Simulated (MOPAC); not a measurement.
# PM3 run of SnS (SMILES [S][Sn])

What is the vertical ionisation energy of SnS at PM3? 

The calculation is run with MOPAC 23.2.5.

5 further runs of the same task are left out: 5 set aside as unsound or not needed.

**The experiment to reproduce.**

Huber and Herzberg, Constants of Diatomic Molecules quotes, for the gas: harmonic wavenumber 487.26 cm⁻¹.

How close the calculation comes is told below.

## Step 1: The system as given

SnS: 2 atoms, total charge 0, spin state singlet. SMILES: `[S][Sn]`. Geometry: optimised at PM3.

Bond lengths: S1–Sn2 2.138 Å.

## Step 2: The harmonic vibrations at PM3

Contents of job.mop:

```
PM3 THERMO CHARGE=0 FORCE AUX(PRECISION=6) THREADS=1
PM3 frequencies

S -0.002958 1 0.014740 1 0.032799 1
Sn 0.003025 1 -0.002503 1 2.170223 1
```

The run is started by

```sh
$ mopac job.mop
```

job.out:

```text
MOPAC v23.2.5
PM3 CALCULATION RESULTS
[...]
           Empirical Formula: S Sn  =     2 atoms
      MOLECULAR POINT GROUP   :   C*v
[...]
 DIPOLE           X         Y         Z       TOTAL
 POINT-CHG.     4.685     0.000     0.000     4.685
 HYBRID        -1.920     0.000     0.000     1.920
 SUM            2.765     0.000     0.000     2.765
          GRADIENT NORM =   0.00059
[...]
          ZERO POINT ENERGY       0.538 KCAL/MOL
[...]
 FREQUENCY           376.42         S 1 -- Sn2        +100.0% (100.0%)    100.0%
[...]
   TEMP. (K)   PARTITION FUNCTION   H.O.F.    ENTHALPY  HEAT CAPACITY ENTROPY
                                   KCAL/MOL   CAL/MOLE    CAL/K/MOL  CAL/K/MOL
 298.00  VIB.     0.1194D+01                   208.7447     1.5200     1.0528
         ROT.     0.1417D+04                   592.1869     1.9872    16.4069
         INT.     0.1692D+04                   800.9315     3.5072    17.4597
         TRA.     0.1789D+28                  1480.4672     4.9680    40.9393
         TOT.                       37.733    2281.3987     8.4752    58.3989
 200.00  VIB.     0.1071D+01                    76.8859     1.1154     0.5216
         ROT.     0.9510D+03                   397.4409     1.9872    15.6145
[...]
           FORCE CONSTANT IN CARTESIAN COORDINATES (Millidynes/A)
    ATOM   CHEMICAL       X               Y               Z
   NUMBER   SYMBOL  FORCE CONSTANT  FORCE CONSTANT  FORCE CONSTANT
      1       S        2.107215        0.004234        0.004234
      2      Sn        2.107215        0.004234        0.004234
[...]
 * JOB ENDED NORMALLY *
[...]
```

Wall time 0.04 s (1 thread of Arm Neoverse V1, shared host).

## Step 3: The doublet cation: a single-point energy at PM3

Contents of ssn.mop:

```
DISP UHF 1SCF CHARGE=1 PM3 AUX(PRECISION=6) T=10M THREADS=1
SSn

S     -0.002958 1     0.014740 1     0.032799 1
Sn     0.003025 1    -0.002503 1     2.170223 1
```

The run is started by

```sh
$ mopac ssn.mop
```

ssn.out, shortened:

```text
MOPAC v23.2.5
PM3 CALCULATION RESULTS
[...]
           Empirical Formula: S Sn  =     2 atoms
      MOLECULAR POINT GROUP   :   C*v
[...]
     SCF FIELD WAS ACHIEVED
[...]
                              SUM =        256.34249 KCAL/MOL = FINAL HEAT OF FORMATION
          TOTAL ENERGY            =       -257.23572 EV
          ELECTRONIC ENERGY       =       -392.78847 EV
          CORE-CORE REPULSION     =        135.55275 EV
          COSMO AREA              =        101.81 SQUARE ANGSTROMS
          COSMO VOLUME            =         91.83 CUBIC ANGSTROMS
          IONIZATION POTENTIAL    =         15.384249 EV
          ALPHA SOMO LUMO (EV)    =        -16.486 -7.531
          BETA  SOMO LUMO (EV)    =        -15.384 -9.305
          NO. OF ALPHA ELECTRONS  =          5
          NO. OF BETA  ELECTRONS  =          4
          MOLECULAR WEIGHT        =        150.7500         POINT GROUP:  C*v
[...]
                             CARTESIAN COORDINATES
   1    S       -0.002958000     0.014740000     0.032799000
   2   Sn        0.003025000    -0.002503000     2.170223000
           Empirical Formula: S Sn  =     2 atoms
      MOLECULAR POINT GROUP   :   C*v
[...]
              NET ATOMIC CHARGES AND DIPOLE CONTRIBUTIONS
  ATOM NO.   TYPE          CHARGE      No. of ELECS.   s-Pop       p-Pop
    1          S          -0.066837        6.0668     1.92233     4.14450
    2         Sn           1.066837        2.9332     1.69228     1.24089
 DIPOLE           X         Y         Z       TOTAL
 POINT-CHG.     0.008    -0.023     2.870     2.870
 HYBRID        -0.000     0.001    -0.142     0.142
 SUM            0.008    -0.022     2.728     2.728
[...]
                    (S**2)  =    0.827567
[...]
 * JOB ENDED NORMALLY *
[...]
```

Wall time 0.02 s (1 thread of Arm Neoverse V1, shared host).

## Step 4: Results

Level: PM3.

| quantity | value |
| --- | --- |
| run 2, PM3: heat of formation | 37.7 kcal/mol |
| run 2, PM3: harmonic wavenumber | 376 cm⁻¹ |
| run 2, PM3: zero-point energy | 2.3 kJ/mol |
| doublet cation: total energy | -9.45324 Eh |
| doublet cation: HOMO energy (over α and β) | -15.38 eV |
| doublet cation: LUMO energy (over α and β) | -9.30 eV |
| doublet cation: heat of formation | 256.3 kcal/mol |
| doublet cation: ⟨S²⟩ | 0.828 |
| vertical ionisation energy (to the doublet cation) | 9.480 eV |

**Reading.** Removing an electron at fixed nuclei costs 9.48 eV (915 kJ/mol). The one mode (run 2, PM3) is real, so the shape is a minimum at this level. Experiment gives 487 cm⁻¹ for the harmonic wavenumber (Huber and Herzberg, Constants of Diatomic Molecules), so the computed value is 111 cm⁻¹ (23 %) too low.
